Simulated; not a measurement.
# The series with 80 electrons, Hg to Fm²⁰⁺

The task here is to estimate one member of a computed series from the others.

Program: a radial shooting solver on a logarithmic mesh, Libxc functionals. Level of theory: scalar-relativistic Kohn-Sham, LDA (Slater exchange, Perdew-Wang correlation), spin-polarised, spherical densities, finite nucleus. These are calculated values, not measurements, unless marked.

## What is computed

| Item | Value |
| --- | --- |
| electrons | 80 |
| ions | Hg, At⁵⁺, Th¹⁰⁺, Am¹⁵⁺, Fm²⁰⁺ |
| configuration | NIST ground configuration of each |

Set-up of the first run:

The run's settings:

```text
Z 80
configuration [Hg]
relativity scalar-relativistic
functional lda,pw
spin polarised
nucleus finite rms 5.4648 fm
c 137.035999084
```

Steps of the session up to this table: Hg, [Hg]; At⁵⁺, [Hg]; Th¹⁰⁺, [Hg]; Am¹⁵⁺, [Hg]; Fm²⁰⁺, [Hg].

One table of the session follows, with a row left open; its other results are not shown here.

```
  ion  E (hartree)  ε(5s) (eV)  ε(4f) (eV)  ε(5p) (eV)  ε(5d) (eV)
   Hg  -19607.2572     -118.47     -96.340     -66.769     -10.074
 At⁵⁺  -22842.7572     -241.53     -250.29     -171.73     -93.932
Th¹⁰⁺  -26397.1789     -410.67     -459.62     -317.51     -216.37
Am¹⁵⁺  -30290.4061     -620.86     -716.91     -498.04     -371.38
Fm²⁰⁺            ?           ?           ?           ?           ?
```

**Question.** Estimate the row for Fm²⁰⁺.

As computed: E (hartree): -34547.8863; ε(5s) (eV): -872.30; ε(4f) (eV): -1019.6; ε(5p) (eV): -711.84; ε(5d) (eV): -557.07. In the column «E (hartree)» it is the lowest.

What this shows: Between Hg and Fm²⁰⁺, 6s binds 59.9 times more strongly and its mean radius falls by a factor 2.63. 4f drops below 5s between Hg and At⁵⁺. With rising charge the levels order more and more by their principal quantum number, as in hydrogen.

Timing: 5 timed runs behind this took 0.35 to 0.38 s of wall time each (median 0.37 s), on one thread (processor not recorded).
